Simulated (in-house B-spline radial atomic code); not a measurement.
# Mt¹⁰³⁺: excited configurations

Wanted: excitation energies of Mt¹⁰³⁺ as differences of total energies (ΔSCF).

Method: Dirac-Hartree-Fock, average of configuration, Fermi nucleus, basis-set limit. Code: in-house B-spline radial atomic code version 1.

### Step 1. What is computed

```
element       : meitnerium (Z = 109)
charge        : +103
electrons     : 6
configuration : [He] 2s2 2p2
Hamiltonian   : Dirac-Coulomb
nucleus       : Fermi, rms radius 6.020 fm
```

Outer shells as boxes (Hund's rule):

[He] 2s2 2p2
```
[He] core
2s [↑↓]
2p [↑ ][↑ ][  ]
```

The boxes draw the filling by Hund's rule, which heavy ions in jj coupling don't follow; these runs average over all states of the configuration.

Settings, as recorded:

```ini
Z = 109
electrons = 6.0
configuration = [He] 2s2 2p2
hamiltonian = dirac
method = hf
spin_polarised = False
nucleus = fermi
rms_radius = 6.019619753085271
mass_number = 277
atomic_mass = 277.153525
speed_of_light = 137.035999084
```

This reference run was done before. Its total energy is -21474.099954 hartree, and its levels are (the highest eight at most):

| orbital | occupation | energy (eV) | <r> (bohr) |
| --- | --- | --- | --- |
| 1s1/2 | 2 | -194079.7 | 0.01031 |
| 2s1/2 | 2 | -49377.5 | 0.04139 |
| 2p1/2 | 0.666667 | -48885.9 | 0.03226 |
| 2p3/2 | 1.33333 | -39006.9 | 0.04425 |

### Step 2. Run with [He] 2s1 2p2 4f1

Settings: those of step 1 with these lines changed.

```diff
@@ -2,3 +2,3 @@
 electrons = 6.0
-configuration = [He] 2s2 2p2
+configuration = [He] 2s1 2p2 4f1
 hamiltonian = dirac
```

Results of the run (chosen fields of its result record, rounded):

```text
{
  "status": "converged",
  "iterations": 6,
  "energy [hartree]": {"total": -20002.5790295, "kinetic": 31094.9227913, "nuclear": -51478.4414057, "coulomb": 493.528028617, "exact_exchange": -112.588443722},
  "breit [hartree]": {"gaunt": 32.26772, "retardation": -1.581315, "frequency_dependence": -0.5970243},
  "qed [hartree]": {"self_energy": 61.37444, "uehling": -21.4803, "wichmann_kroll": 1.333301},
  "recoil [hartree]": 0.03319598,
  "total_with_corrections [hartree]": -19931.2290121,
  "orbitals [hartree, bohr; first row names the columns]": [
    ["name", "occ", "eps", "<r>"],
    ["1s1/2", 2.0, -7156.2297, 0.010305],
    ["2s1/2", 1.0, -1830.037, 0.041248],
    ["2p1/2", 0.66667, -1812.48, 0.032114],
    ["2p3/2", 1.3333, -1445.8636, 0.044062],
    ["4f5/2", 0.42857, -345.43879, 0.16677],
    ["4f7/2", 0.57143, -341.1793, 0.1702]
  ],
  "sum_r [bohr^k]": {"-1": 472.8486, "1": 0.3107445, "2": 0.03816644},
  "energy_minus_base [hartree]": 1471.52092,
  "energy_minus_base_with_corrections [hartree]": 1464.55924
}
```

It took 0.3 s on 1 thread, shared host.

energy_minus_base is the energy less that of the reference run.

Radial density 4πr²n(r) and radial functions P(r) = rR(r):

| r (bohr) | 4πr²n | 2s1/2 | 2p3/2 | 4f7/2 |
| --- | --- | --- | --- | --- |
| 0.000863 | 44.93 | 1.8328 | 0.0314 | 0.0000 |
| 0.00122 | 64.18 | 2.1542 | 0.0581 | 0.0000 |
| 0.00172 | 88.17 | 2.4653 | 0.1063 | 0.0000 |
| 0.00242 | 115.3 | 2.7178 | 0.1916 | 0.0000 |
| 0.00342 | 141.7 | 2.8333 | 0.3424 | 0.0000 |
| 0.00482 | 159.0 | 2.6871 | 0.5963 | 0.0002 |
| 0.00680 | 158.3 | 2.1267 | 1.0085 | 0.0006 |
| 0.00959 | 135.4 | 1.0138 | 1.6327 | 0.0022 |
| 0.0135 | 100.7 | -0.6628 | 2.4825 | 0.0075 |
| 0.0191 | 75.58 | -2.6829 | 3.4833 | 0.0251 |
| 0.0269 | 70.99 | -4.3423 | 4.3142 | 0.0784 |
| 0.0380 | 65.43 | -4.8304 | 4.5126 | 0.2272 |
| 0.0536 | 39.64 | -3.7761 | 3.7112 | 0.5829 |
| 0.0756 | 13.36 | -1.9333 | 2.1768 | 1.2669 |
| 0.107 | 6.232 | -0.5564 | 0.7823 | 2.1882 |
| 0.150 | 7.377 | -0.0781 | 0.1499 | 2.6938 |
| 0.212 | 4.316 | -0.0036 | 0.0107 | 2.0896 |
| 0.299 | 0.6809 | 0.0000 | 0.0002 | 0.8393 |
| 0.422 | 0.01658 | 0.0000 | 0.0000 | 0.1326 |
| 0.596 | 2.848e-05 | 0.0000 | 0.0000 | 0.0056 |

On the record's full grid the radial density has clear maxima near r = 0.0057, 0.15 bohr.

### Step 3. Run with [He] 2s2 2p1 4d1

Settings: those of step 2 with these lines changed.

```diff
@@ -2,3 +2,3 @@
 electrons = 6.0
-configuration = [He] 2s1 2p2 4f1
+configuration = [He] 2s2 2p1 4d1
 hamiltonian = dirac
```

From the record:

```text
{
  "status": "converged",
  "iterations": 7,
  "energy [hartree]": {"total": -20269.7093978, "kinetic": 32192.1148099, "nuclear": -52841.6385139, "coulomb": 513.270556938, "exact_exchange": -133.456250676},
  "breit [hartree]": {"gaunt": 32.11879, "retardation": -1.354212, "frequency_dependence": -0.2220003},
  "qed [hartree]": {"self_energy": 65.86873, "uehling": -23.18981, "wichmann_kroll": 1.427728},
  "recoil [hartree]": 0.03683168,
  "total_with_corrections [hartree]": -20195.0233438,
  "orbitals [hartree, bohr; first row names the columns]": [
    ["name", "occ", "eps", "<r>"],
    ["1s1/2", 2.0, -7156.8394, 0.0103],
    ["2s1/2", 2.0, -1828.2053, 0.041271],
    ["2p1/2", 0.33333, -1813.5509, 0.032129],
    ["2p3/2", 0.66667, -1447.8726, 0.044045],
    ["4d3/2", 0.4, -355.70013, 0.18864],
    ["4d5/2", 0.6, -346.26696, 0.19508]
  ],
  "sum_r [bohr^k]": {"-1": 485.4063, "1": 0.3357168, "2": 0.0491514},
  "energy_minus_base [hartree]": 1204.39056,
  "energy_minus_base_with_corrections [hartree]": 1200.76491
}
```

It took 0.25 s on 1 thread, shared host.

### Step 4. [He] 2s1 2p2 6f1

Settings: those of step 3 with these lines changed.

```diff
@@ -2,3 +2,3 @@
 electrons = 6.0
-configuration = [He] 2s2 2p1 4d1
+configuration = [He] 2s1 2p2 6f1
 hamiltonian = dirac
```

From the record:

```text
{
  "status": "converged",
  "iterations": 6,
  "energy [hartree]": {"total": -19812.2202231, "kinetic": 30899.392907, "nuclear": -51074.0391218, "coulomb": 474.993310504, "exact_exchange": -112.567318808},
  "breit [hartree]": {"gaunt": 32.26268, "retardation": -1.580258, "frequency_dependence": -0.5974262},
  "qed [hartree]": {"self_energy": 61.37431, "uehling": -21.48037, "wichmann_kroll": 1.333305},
  "recoil [hartree]": 0.03281897,
  "total_with_corrections [hartree]": -19740.8751667,
  "orbitals [hartree, bohr; first row names the columns]": [
    ["name", "occ", "eps", "<r>"],
    ["1s1/2", 2.0, -7159.9405, 0.010305],
    ["2s1/2", 1.0, -1833.7359, 0.041247],
    ["2p1/2", 0.66667, -1816.185, 0.032113],
    ["2p3/2", 1.3333, -1449.556, 0.044059],
    ["6f5/2", 0.42857, -153.37502, 0.4491],
    ["6f7/2", 0.57143, -152.09919, 0.45364]
  ],
  "sum_r [bohr^k]": {"-1": 469.1385, "1": 0.5937063, "2": 0.2382309},
  "energy_minus_base [hartree]": 1661.87973,
  "energy_minus_base_with_corrections [hartree]": 1654.91309
}
```

Run time: 0.23 s. Hardware: 1 thread, shared host.

### Step 5. Run with [He] 2s1 2p2 6s1

Settings: those of step 4 with these lines changed.

```diff
@@ -2,3 +2,3 @@
 electrons = 6.0
-configuration = [He] 2s1 2p2 6f1
+configuration = [He] 2s1 2p2 6s1
 hamiltonian = dirac
```

From the record:

```text
{
  "status": "converged",
  "iterations": 12,
  "energy [hartree]": {"total": -19829.6284882, "kinetic": 30963.997714, "nuclear": -51156.625065, "coulomb": 475.746194653, "exact_exchange": -112.747331942},
  "breit [hartree]": {"gaunt": 32.35345, "retardation": -1.593671, "frequency_dependence": -0.5957494},
  "qed [hartree]": {"self_energy": 61.53741, "uehling": -21.53995, "wichmann_kroll": 1.336645},
  "recoil [hartree]": 0.03285107,
  "total_with_corrections [hartree]": -19758.0975036,
  "orbitals [hartree, bohr; first row names the columns]": [
    ["name", "occ", "eps", "<r>"],
    ["1s1/2", 2.0, -7159.6692, 0.010305],
    ["2s1/2", 1.0, -1830.2867, 0.04188],
    ["2p1/2", 0.66667, -1816.1075, 0.032116],
    ["2p3/2", 1.3333, -1449.5513, 0.044062],
    ["6s1/2", 1.0, -173.53109, 0.45604]
  ],
  "sum_r [bohr^k]": {"-1": 469.8979, "1": 0.5986938, "2": 0.2404362},
  "energy_minus_base [hartree]": 1644.47147,
  "energy_minus_base_with_corrections [hartree]": 1637.69075
}
```

Run time: 0.28 s. Hardware: 1 thread, shared host.

### Step 6. Configuration [He] 2s1 2p2 6g1

Settings: those of step 5 with these lines changed.

```diff
@@ -2,3 +2,3 @@
 electrons = 6.0
-configuration = [He] 2s1 2p2 6s1
+configuration = [He] 2s1 2p2 6g1
 hamiltonian = dirac
```

From the record:

```text
{
  "status": "converged",
  "iterations": 6,
  "energy [hartree]": {"total": -19811.2236856, "kinetic": 30896.4299647, "nuclear": -51069.9241758, "coulomb": 474.82285319, "exact_exchange": -112.552327679},
  "breit [hartree]": {"gaunt": 32.25883, "retardation": -1.579365, "frequency_dependence": -0.5977559},
  "qed [hartree]": {"self_energy": 61.37398, "uehling": -21.48042, "wichmann_kroll": 1.333308},
  "recoil [hartree]": 0.03281683,
  "total_with_corrections [hartree]": -19739.8822957,
  "orbitals [hartree, bohr; first row names the columns]": [
    ["name", "occ", "eps", "<r>"],
    ["1s1/2", 2.0, -7159.9788, 0.010305],
    ["2s1/2", 1.0, -1833.7629, 0.041247],
    ["2p1/2", 0.66667, -1816.2174, 0.032113],
    ["2p3/2", 1.3333, -1449.5788, 0.044058],
    ["6g7/2", 0.44444, -152.06255, 0.41533],
    ["6g9/2", 0.55556, -151.31894, 0.41819]
  ],
  "sum_r [bohr^k]": {"-1": 469.1007, "1": 0.5589276, "2": 0.2023761},
  "energy_minus_base [hartree]": 1662.87627,
  "energy_minus_base_with_corrections [hartree]": 1655.90596
}
```

It took 0.33 s on 1 thread, shared host.

### Step 7. All configurations in order

| net move | configuration | energy above the reference (eV) | with Breit, QED, recoil (eV) | largest <r> (bohr) |
| --- | --- | --- | --- | --- |
| 2p → 4d | [He] 2s2 2p1 4d1 | 32773.1 | 32674.5 | 0.195 |
| 2s → 4f | [He] 2s1 2p2 4f1 | 40042.1 | 39852.7 | 0.170 |
| 2s → 6s | [He] 2s1 2p2 6s1 | 44748.3 | 44563.8 | 0.456 |
| 2s → 6f | [He] 2s1 2p2 6f1 | 45222.1 | 45032.5 | 0.454 |
| 2s → 6g | [He] 2s1 2p2 6g1 | 45249.2 | 45059.5 | 0.418 |

Quantum defects of the promoted electron, δ = n − ζ/√(−2ε) with ζ = 104 and ε its orbital energy in hartree:

| promotion | δ |
| --- | --- |
| 2p → 4d | 0.069 |
| 2s → 4f | 0.029 |
| 2s → 6s | 0.417 |
| 2s → 6f | 0.048 |
| 2s → 6g | 0.028 |

The energies run from 32773.1 eV (2p → 4d) to 45249.2 eV (2s → 6g). Of those tabulated, the defect is largest for 6s (0.42) and least for 6g (0.03); at this charge much of the defect is relativistic. Two partly filled shells share a symmetry and can mix in the average, which may lower the energy, for: 2s → 6s. These are averages over configurations, without correlation, not spectroscopic levels.
